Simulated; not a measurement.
# GeBrCl₃: single points with varied inputs

Aim: run GeBrCl₃ under a spread of inputs, and see what each costs and gives.

Method: the settings change from run to run; program: unnamed code, Gaussian basis.

### Step 1. The molecule

The structure was relaxed beforehand with PBE0-D4 in a triple-zeta def2 set.

SMILES `[Cl][Ge]([Cl])([Cl])[Br]`, 5 atoms, charge 0, spin multiplicity 1.

Atoms are counted from 1 here; the program's logs count them from 0.

Bond lengths: Cl1–Ge2 2.119 Å, Ge2–Cl3 2.119 Å, Ge2–Cl4 2.119 Å, Ge2–Br5 2.270 Å. Angles: Cl1–Ge2–Cl3 109.1°, Cl1–Ge2–Cl4 109.1°, Cl1–Ge2–Br5 109.9°, Cl3–Ge2–Cl4 109.1°, Cl3–Ge2–Br5 109.9°, Cl4–Ge2–Br5 109.9°.

### Step 2. B3LYP5/STO-3G

Contents of in.yaml:

```yaml
crystal:
  periodic: [false, false, false]
  atoms:
    - {symbol: Cl, position_ang: [-0.912889, -0.257942, 1.891897]}
    - {symbol: Ge, position_ang: [0.005635, -0.035532, -0.004585]}
    - {symbol: Cl, position_ang: [1.798401, -1.164411, -0.041701]}
    - {symbol: Cl, position_ang: [-1.305284, -0.769865, -1.498570]}
    - {symbol: Br, position_ang: [0.464036, 2.154151, -0.388240]}
basis:
  gaussian: {orbitals: STO-3G}
hamiltonian: {xc: {name: B3LYP5}}
```

Command:

```bash
$ dft run in.yaml --threads 4 --pin off --events-out ev --progress --plain --max-ram 10444MiB
```

Output:

```text
Functional definition: B3LYP5
  name "B3LYP5"
  cite "Stephens, Devlin, Chabalowski & Frisch, J. Phys. Chem. 98, 11623 (1994) doi:10.1021/j100096a001"
  cite "Becke, Phys. Rev. A 38, 3098 (1988) doi:10.1103/PhysRevA.38.3098"
  cite "Lee, Yang & Parr, Phys. Rev. B 37, 785 (1988) doi:10.1103/PhysRevB.37.785"
  cite "Vosko, Wilk & Nusair, Can. J. Phys. 58, 1200 (1980) doi:10.1139/p80-159"
  parameter a0 = 0.2
  parameter ax = 0.72
  parameter ac = 0.81
  exchange = (1 - a0 - ax)*slater_x + ax*b88_x + a0*exact_x
  correlation = (1 - ac)*vwn5_c + ac*lyp_c
656 factors; integrals over basis functions are off by at most 1.5e-5 eV
mean field evaluation 1: about -162290.9249 eV, gradient 3.7e1 eV
mean field evaluation 2: about -162291.0998 eV, gradient 3.6e1 eV
mean field evaluation 4: about -162296.7440 eV, gradient 3.9e-1 eV
mean field evaluation 8: about -162296.7517 eV, gradient 3.7e-4 eV
mean field -162296.75165781 eV, -5964.2956147350 hartree, gradient 2.1e-5 eV, S^2 0.000000; 0 other end points of the search recorded, 0 dependent functions left out
reference -162296.75184047 eV, -5964.2956214476 hartree; 59, 59 occupied and 4, 4 virtual orbitals, 656 factors
Total energy: -162296.75184047 eV, -5964.2956214476 hartree
```

Run time: 0.65 s. Hardware: 4 threads of Arm Neoverse V2, shared host.

### Step 3. SPW92/aug-cc-pVDZ

Options: charge -1, multiplicity 2, high accuracy.

in.yaml, as its differences from that of step 2:

```diff
@@ -9,3 +9,6 @@
 basis:
-  gaussian: {orbitals: STO-3G}
-hamiltonian: {xc: {name: B3LYP5}}
+  gaussian: {orbitals: aug-cc-pVDZ}
+total_charge: -1
+magnetization: {spin_polarized: true, initial_magnetization: 1}
+hamiltonian: {xc: {name: SPW92}}
+accuracy: high
```

The command is unchanged.

Output:

```text
Functional definition: SPW92
  name "SPW92"
  cite "Dirac, Proc. Camb. Phil. Soc. 26, 376 (1930) doi:10.1017/S0305004100016108"
  cite "Slater, Phys. Rev. 81, 385 (1951) doi:10.1103/PhysRev.81.385"
  cite "Perdew & Wang, Phys. Rev. B 45, 13244 (1992) doi:10.1103/PhysRevB.45.13244"
  exchange = slater_x
  correlation = pw_c
3075 factors; integrals over basis functions are off by at most 4.5e-9 eV
mean field evaluation 1: about -163833.1437 eV, gradient 9.9e0 eV
mean field evaluation 2: about -163832.5037 eV, gradient 1.4e1 eV
mean field evaluation 4: about -163833.5218 eV, gradient 5.8e-1 eV
mean field evaluation 8: about -163833.5239 eV, gradient 1.9e-2 eV
mean field evaluation 16: about -163833.5239 eV, gradient 3.4e-6 eV
mean field -163833.52391647 eV, -6020.7709535794 hartree, gradient 5.1e-8 eV, S^2 0.750221; 1 other end points of the search recorded, 0 dependent functions left out
reference -163833.52391949 eV, -6020.7709536901 hartree; 60, 59 occupied and 93, 94 virtual orbitals, 3075 factors
Total energy: -163833.52391949 eV, -6020.7709536901 hartree
```

It took 9 s on 4 threads of Arm Neoverse V2, shared host; peak memory 0.73 GiB.

⟨S²⟩ 0.750.

### Step 4. B3LYP/cc-pVTZ-DK

Options: D3(BJ) with three-body dispersion, high accuracy.

in.yaml, as its differences from that of step 3:

```diff
@@ -9,6 +9,5 @@
 basis:
-  gaussian: {orbitals: aug-cc-pVDZ}
-total_charge: -1
-magnetization: {spin_polarized: true, initial_magnetization: 1}
-hamiltonian: {xc: {name: SPW92}}
+  gaussian: {orbitals: cc-pVTZ-DK}
+hamiltonian: {xc: {name: B3LYP}, dispersion: d3bjatm}
 accuracy: high
+output: {forces: true}
```

The command is unchanged.

Output (excerpt; [...] marks lines left out):

```text
Functional definition: B3LYP
  name "B3LYP"
  cite "Stephens, Devlin, Chabalowski & Frisch, J. Phys. Chem. 98, 11623 (1994) doi:10.1021/j100096a001"
  cite "Becke, Phys. Rev. A 38, 3098 (1988) doi:10.1103/PhysRevA.38.3098"
  cite "Lee, Yang & Parr, Phys. Rev. B 37, 785 (1988) doi:10.1103/PhysRevB.37.785"
  cite "Vosko, Wilk & Nusair, Can. J. Phys. 58, 1200 (1980) doi:10.1139/p80-159"
[...]
2882 factors; integrals over basis functions are off by at most 4.4e-9 eV
[...]
mean field -165725.89397989 eV, -6090.3142707154 hartree, gradient 2.5e-8 eV, S^2 0.000000; 0 other end points of the search recorded, 0 dependent functions left out
[...]
reference -165725.89401873 eV, -6090.3142721427 hartree; 59, 59 occupied and 129, 129 virtual orbitals, 2882 factors
Total energy: -165726.36375356 eV, -6090.3315345793 hartree
Relativity: scalar
Atom 0 at    -0.912889    -0.257942     1.891897 Å, force    -0.167956    -0.046198     0.345422 eV/Å
Atom 1 at     0.005635    -0.035532    -0.004585 Å, force     0.025110     0.120449    -0.020989 eV/Å
Atom 2 at     1.798401    -1.164411    -0.041701 Å, force     0.324495    -0.210812    -0.005662 eV/Å
Atom 3 at    -1.305284    -0.769865    -1.498570 Å, force    -0.239434    -0.139205    -0.270457 eV/Å
Atom 4 at     0.464036     2.154151    -0.388240 Å, force     0.057785     0.275766    -0.048313 eV/Å
Dipole moment:     0.015831     0.075546    -0.013234 e Å
```

It took 20 s on 4 threads of Arm Neoverse V2, shared host; peak memory 1.1 GiB.

Largest force 0.387 eV/Å, dipole 0.38 D.

### Step 5. PBE0-DH/def2-mTZVPP

Set apart from the defaults: multiplicity 3, atoms shaken by 0.03 Å.

Contents of in.yaml:

```yaml
crystal:
  periodic: [false, false, false]
  atoms:
    - {symbol: Cl, position_ang: [-0.925791, -0.253130, 1.865621]}
    - {symbol: Ge, position_ang: [0.007118, -0.054391, -0.046932]}
    - {symbol: Cl, position_ang: [1.793944, -1.132881, 0.019061]}
    - {symbol: Cl, position_ang: [-1.301386, -0.808874, -1.494382]}
    - {symbol: Br, position_ang: [0.451295, 2.182423, -0.440568]}
basis:
  gaussian: {orbitals: def2-mTZVPP}
magnetization: {spin_polarized: true, initial_magnetization: 2}
hamiltonian: {xc: {name: PBE0-DH}}
```

Same command.

Output (excerpt; [...] marks lines left out):

```text
Functional definition: PBE0-DH
  name "PBE0-DH"
  cite "Brémond & Adamo, J. Chem. Phys. 135, 024106 (2011) doi:10.1063/1.3604569"
  cite "Perdew, Burke & Ernzerhof, Phys. Rev. Lett. 77, 3865 (1996) doi:10.1103/PhysRevLett.77.3865"
[...]
1380 factors; integrals over basis functions are off by at most 5.0e-4 eV
[...]
mean field -164094.50428276 eV, -6030.3618051416 hartree, gradient 3.1e-9 eV, S^2 2.007709; 6 other end points of the search recorded, 0 dependent functions left out
33 core orbitals not correlated: weight in the atoms' cores, before any rotation towards them, 1.000 or more for the frozen orbitals, at most 0.000 for the correlated occupied ones
reference -164094.50430272 eV, -6030.3618058749 hartree; 27, 25 occupied and 93, 95 virtual orbitals, 1380 factors
second order -29.98011337 eV of doubles, -0.00000000 eV of singles
Total energy: -164098.25181689 eV, -6030.4995244805 hartree
```

It took 58 s on 4 threads of Arm Neoverse V2, shared host; peak memory 1.1 GiB.

⟨S²⟩ 2.008.

### Step 6. BHLYP/def2-TZVPP

Options: atoms shaken by 0.15 Å, density fitting with def2-universal-jkfit.

Contents of in.yaml:

```yaml
crystal:
  periodic: [false, false, false]
  atoms:
    - {symbol: Cl, position_ang: [-0.879049, -0.239146, 1.934227]}
    - {symbol: Ge, position_ang: [0.087569, -0.047057, -0.171131]}
    - {symbol: Cl, position_ang: [2.048301, -1.247730, -0.060566]}
    - {symbol: Cl, position_ang: [-1.301511, -0.694943, -1.666233]}
    - {symbol: Br, position_ang: [0.479188, 2.090156, -0.211696]}
basis:
  gaussian: {orbitals: def2-TZVPP, fitting: {mean_field: def2-universal-jkfit}}
hamiltonian: {xc: {name: BHLYP}}
output: {forces: true}
```

The command is unchanged.

Output (excerpt; [...] marks lines left out):

```text
Functional definition: BHLYP
  name "BHLYP"
  cite "Becke, J. Chem. Phys. 98, 1372 (1993) doi:10.1063/1.464304"
  cite "Becke, Phys. Rev. A 38, 3098 (1988) doi:10.1103/PhysRevA.38.3098"
  cite "Lee, Yang & Parr, Phys. Rev. B 37, 785 (1988) doi:10.1103/PhysRevB.37.785"
[...]
916 factors; integrals over basis functions are off by at most 1.4e0 eV
[...]
mean field -164137.03567400 eV, -6031.9248049409 hartree, gradient 7.5e-5 eV, S^2 0.000000; 0 other end points of the search recorded, 0 dependent functions left out
[...]
reference -164137.03587619 eV, -6031.9248123710 hartree; 59, 59 occupied and 163, 163 virtual orbitals, 916 factors
Total energy: -164137.03587619 eV, -6031.9248123710 hartree
Atom 0 at    -0.879049    -0.239146     1.934227 Å, force     0.836198    -0.178637    -2.075007 eV/Å
Atom 1 at     0.087569    -0.047057    -0.171131 Å, force     0.173884    -2.635630     2.347402 eV/Å
Atom 2 at     2.048301    -1.247730    -0.060566 Å, force    -2.091966     1.134634    -0.315182 eV/Å
Atom 3 at    -1.301511    -0.694943    -1.666233 Å, force     0.620070     0.066694     0.461117 eV/Å
Atom 4 at     0.479188     2.090156    -0.211696 Å, force     0.461814     1.612940    -0.418330 eV/Å
Dipole moment:    -0.005255     0.235075    -0.303214 e Å
```

It took 3.8 s on 4 threads of Arm Neoverse V2, shared host; peak memory 0.6 GiB.

Largest force 3.534 eV/Å, dipole 1.84 D.

### Step 7. B2GP-PLYP/def2-mTZVP

Set apart from the defaults: atoms shaken by 0.03 Å, a grid of angular degree 23.

Contents of in.yaml:

```yaml
crystal:
  periodic: [false, false, false]
  atoms:
    - {symbol: Cl, position_ang: [-0.948062, -0.266124, 1.863929]}
    - {symbol: Ge, position_ang: [-0.023009, -0.024220, -0.019619]}
    - {symbol: Cl, position_ang: [1.794498, -1.192005, -0.015164]}
    - {symbol: Cl, position_ang: [-1.320696, -0.853876, -1.551460]}
    - {symbol: Br, position_ang: [0.466752, 2.139783, -0.371951]}
basis:
  gaussian: {orbitals: def2-mTZVP, final_grid: {core_spheres: 8, valence_spheres: 7, degree: 23}}
hamiltonian: {xc: {name: B2GP-PLYP}}
output: {forces: true}
```

Same command.

Output (excerpt; [...] marks lines left out):

```text
Functional definition: B2GP-PLYP
  name "B2GP-PLYP"
  cite "Karton, Tarnopolsky, Lamère, Schatz & Martin, J. Phys. Chem. A 112, 12868 (2008) doi:10.1021/jp801805p"
  cite "Becke, Phys. Rev. A 38, 3098 (1988) doi:10.1103/PhysRevA.38.3098"
  cite "Lee, Yang & Parr, Phys. Rev. B 37, 785 (1988) doi:10.1103/PhysRevB.37.785"
[...]
1212 factors; integrals over basis functions are off by at most 5.8e-4 eV
[...]
mean field -164083.67690396 eV, -6029.9639063098 hartree, gradient 2.3e-6 eV, S^2 0.000000; 0 other end points of the search recorded, 0 dependent functions left out
33 core orbitals not correlated: weight in the atoms' cores, before any rotation towards them, 1.000 or more for the frozen orbitals, at most 0.000 for the correlated occupied ones
reference -164083.67706435 eV, -6029.9639122040 hartree; 26, 26 occupied and 79, 79 virtual orbitals, 1212 factors
second order -26.50541711 eV of doubles, -0.00000000 eV of singles
[...]
Total energy: -164093.21901451 eV, -6030.3145724046 hartree
Atom 0 at    -0.948062    -0.266124     1.863929 Å, force    -0.197993    -0.018653     0.277368 eV/Å
Atom 1 at    -0.023009    -0.024220    -0.019619 Å, force     0.126644    -0.999459    -0.541179 eV/Å
Atom 2 at     1.794498    -1.192005    -0.015164 Å, force    -0.349789     0.251334    -0.035337 eV/Å
Atom 3 at    -1.320696    -0.853876    -1.551460 Å, force     0.385946     0.356524     0.449692 eV/Å
Atom 4 at     0.466752     2.139783    -0.371951 Å, force     0.035192     0.410254    -0.150544 eV/Å
Dipole moment:     0.002382     0.184233     0.010788 e Å
```

It took 6 s on 4 threads of Arm Neoverse V2, shared host; peak memory 0.51 GiB.

Largest force 1.144 eV/Å, dipole 0.89 D.

### Step 8. PBE/pcseg-2

Set apart from the defaults: D4 dispersion, relativity set to none.

Contents of in.yaml:

```yaml
crystal:
  periodic: [false, false, false]
  atoms:
    - {symbol: Cl, position_ang: [-0.912889, -0.257942, 1.891897]}
    - {symbol: Ge, position_ang: [0.005635, -0.035532, -0.004585]}
    - {symbol: Cl, position_ang: [1.798401, -1.164411, -0.041701]}
    - {symbol: Cl, position_ang: [-1.305284, -0.769865, -1.498570]}
    - {symbol: Br, position_ang: [0.464036, 2.154151, -0.388240]}
basis:
  gaussian: {orbitals: pcseg-2}
hamiltonian: {xc: {name: PBE}, dispersion: d4, pseudopotentials: {relativity: none}}
output: {forces: true}
```

Same command.

Output (excerpt; [...] marks lines left out):

```text
Functional definition: PBE
  name "PBE"
  cite "Perdew, Burke & Ernzerhof, Phys. Rev. Lett. 77, 3865 (1996) doi:10.1103/PhysRevLett.77.3865"
  parent pbe
[...]
1551 factors; their error is unknown
[...]
mean field -164107.59794257 eV, -6030.8429882643 hartree, gradient 2.4e-5 eV, S^2 0.000000; 0 other end points of the search recorded, 0 dependent functions left out
[...]
reference -164107.59797917 eV, -6030.8429896093 hartree; 59, 59 occupied and 129, 129 virtual orbitals, 1551 factors
Total energy: -164107.86602316 eV, -6030.8528400444 hartree
Atom 0 at    -0.912889    -0.257942     1.891897 Å, force    -0.190228    -0.051575     0.391405 eV/Å
Atom 1 at     0.005635    -0.035532    -0.004585 Å, force     0.009535     0.045474    -0.008099 eV/Å
Atom 2 at     1.798401    -1.164411    -0.041701 Å, force     0.367989    -0.238276    -0.006460 eV/Å
Atom 3 at    -1.305284    -0.769865    -1.498570 Å, force    -0.271331    -0.157082    -0.306641 eV/Å
Atom 4 at     0.464036     2.154151    -0.388240 Å, force     0.084035     0.401459    -0.070205 eV/Å
Dipole moment:     0.015957     0.076151    -0.013340 e Å
```

Wall time 2.4 s (4 threads of Arm Neoverse V2, shared host); peak memory 0.3 GiB.

Largest force 0.439 eV/Å, dipole 0.38 D.

### Step 9. B3LYP5/cc-pVTZ

in.yaml, as its differences from that of step 8:

```diff
@@ -9,4 +9,3 @@
 basis:
-  gaussian: {orbitals: pcseg-2}
-hamiltonian: {xc: {name: PBE}, dispersion: d4, pseudopotentials: {relativity: none}}
-output: {forces: true}
+  gaussian: {orbitals: cc-pVTZ}
+hamiltonian: {xc: {name: B3LYP5}}
```

Launched as before.

Output (excerpt; [...] marks lines left out):

```text
Functional definition: B3LYP5
  name "B3LYP5"
  cite "Stephens, Devlin, Chabalowski & Frisch, J. Phys. Chem. 98, 11623 (1994) doi:10.1021/j100096a001"
  cite "Becke, Phys. Rev. A 38, 3098 (1988) doi:10.1103/PhysRevA.38.3098"
  cite "Lee, Yang & Parr, Phys. Rev. B 37, 785 (1988) doi:10.1103/PhysRevB.37.785"
  cite "Vosko, Wilk & Nusair, Can. J. Phys. 58, 1200 (1980) doi:10.1139/p80-159"
[...]
1682 factors; their error is unknown
[...]
mean field -164131.70590796 eV, -6031.7289396517 hartree, gradient 8.6e-6 eV, S^2 0.000000; 0 other end points of the search recorded, 0 dependent functions left out
reference -164131.70618784 eV, -6031.7289499369 hartree; 59, 59 occupied and 129, 129 virtual orbitals, 1682 factors
Total energy: -164131.70618784 eV, -6031.7289499369 hartree
```

It took 4.1 s on 4 threads of Arm Neoverse V2, shared host; peak memory 0.69 GiB.

### Step 10. PBE/aug-cc-pVDZ

This run has charge +1, multiplicity 2, density fitting with cc-pVTZ-jkfit.

in.yaml, as its differences from that of step 9:

```diff
@@ -9,3 +9,5 @@
 basis:
-  gaussian: {orbitals: cc-pVTZ}
-hamiltonian: {xc: {name: B3LYP5}}
+  gaussian: {orbitals: aug-cc-pVDZ, fitting: {mean_field: cc-pVTZ-jkfit}}
+total_charge: 1
+magnetization: {spin_polarized: true, initial_magnetization: 1}
+hamiltonian: {xc: {name: PBE}}
```

The command is unchanged.

Output (excerpt; [...] marks lines left out):

```text
Functional definition: PBE
  name "PBE"
  cite "Perdew, Burke & Ernzerhof, Phys. Rev. Lett. 77, 3865 (1996) doi:10.1103/PhysRevLett.77.3865"
  parent pbe
[...]
777 factors; integrals over basis functions are off by at most 3.0e-1 eV
[...]
mean field -164091.20199846 eV, -6030.2404484318 hartree, gradient 2.6e-6 eV, S^2 0.751144; 30 other end points of the search recorded, 0 dependent functions left out
reference -164091.20207449 eV, -6030.2404512259 hartree; 59, 58 occupied and 94, 95 virtual orbitals, 777 factors
Total energy: -164091.20207449 eV, -6030.2404512259 hartree
```

Run time: 76 s. Hardware: 4 threads of Arm Neoverse V2, shared host; peak memory 0.35 GiB.

⟨S²⟩ 0.751.

### Step 11. The runs in one table

```csv
level,charge,multiplicity,geometry,functions,energy (eV),time
B3LYP5/STO-3G,0,1,relaxed,63,-162296.752,0.65 s
SPW92/aug-cc-pVDZ,-1,2,relaxed,153,-163833.524,9 s
B3LYP/cc-pVTZ-DK,0,1,relaxed,188,-165726.364,20 s
PBE0-DH/def2-mTZVPP,0,3,shaken,153,-164098.252,58 s
BHLYP/def2-TZVPP,0,1,shaken,222,-164137.036,3.8 s
B2GP-PLYP/def2-mTZVP,0,1,shaken,138,-164093.219,6 s
PBE/pcseg-2,0,1,relaxed,188,-164107.866,2.4 s
B3LYP5/cc-pVTZ,0,1,relaxed,188,-164131.706,4.1 s
PBE/aug-cc-pVDZ,1,2,relaxed,153,-164091.202,76 s
```

### Step 12. Outcome

| quantity | value |
| --- | --- |
| runs | 9 |
| quickest | B3LYP5/STO-3G, 0.65 s |
| slowest | PBE/aug-cc-pVDZ, 76 s |
| spread of total energies, same state and geometry | 3429.6 eV |
| dipole, same state and geometry | 0.38 to 0.38 D |

**Reading.** PBE/aug-cc-pVDZ took 116 times as long as B3LYP5/STO-3G. The jobs differ in tasks and options as well as level. The totals spread over 3430 eV; they can't be compared across methods or bases. Some of these runs are scalar-relativistic and others not, which shifts the totals of all-electron atoms past neon by eV; core potentials, where a basis has them, take the core out of the total altogether. At the PBE0-D4/def2-TZVP geometry and in the same state, runs without warnings or point charges leave forces up to 0.44 eV/Å (PBE/pcseg-2), against 3.5 eV/Å where the atoms were moved.
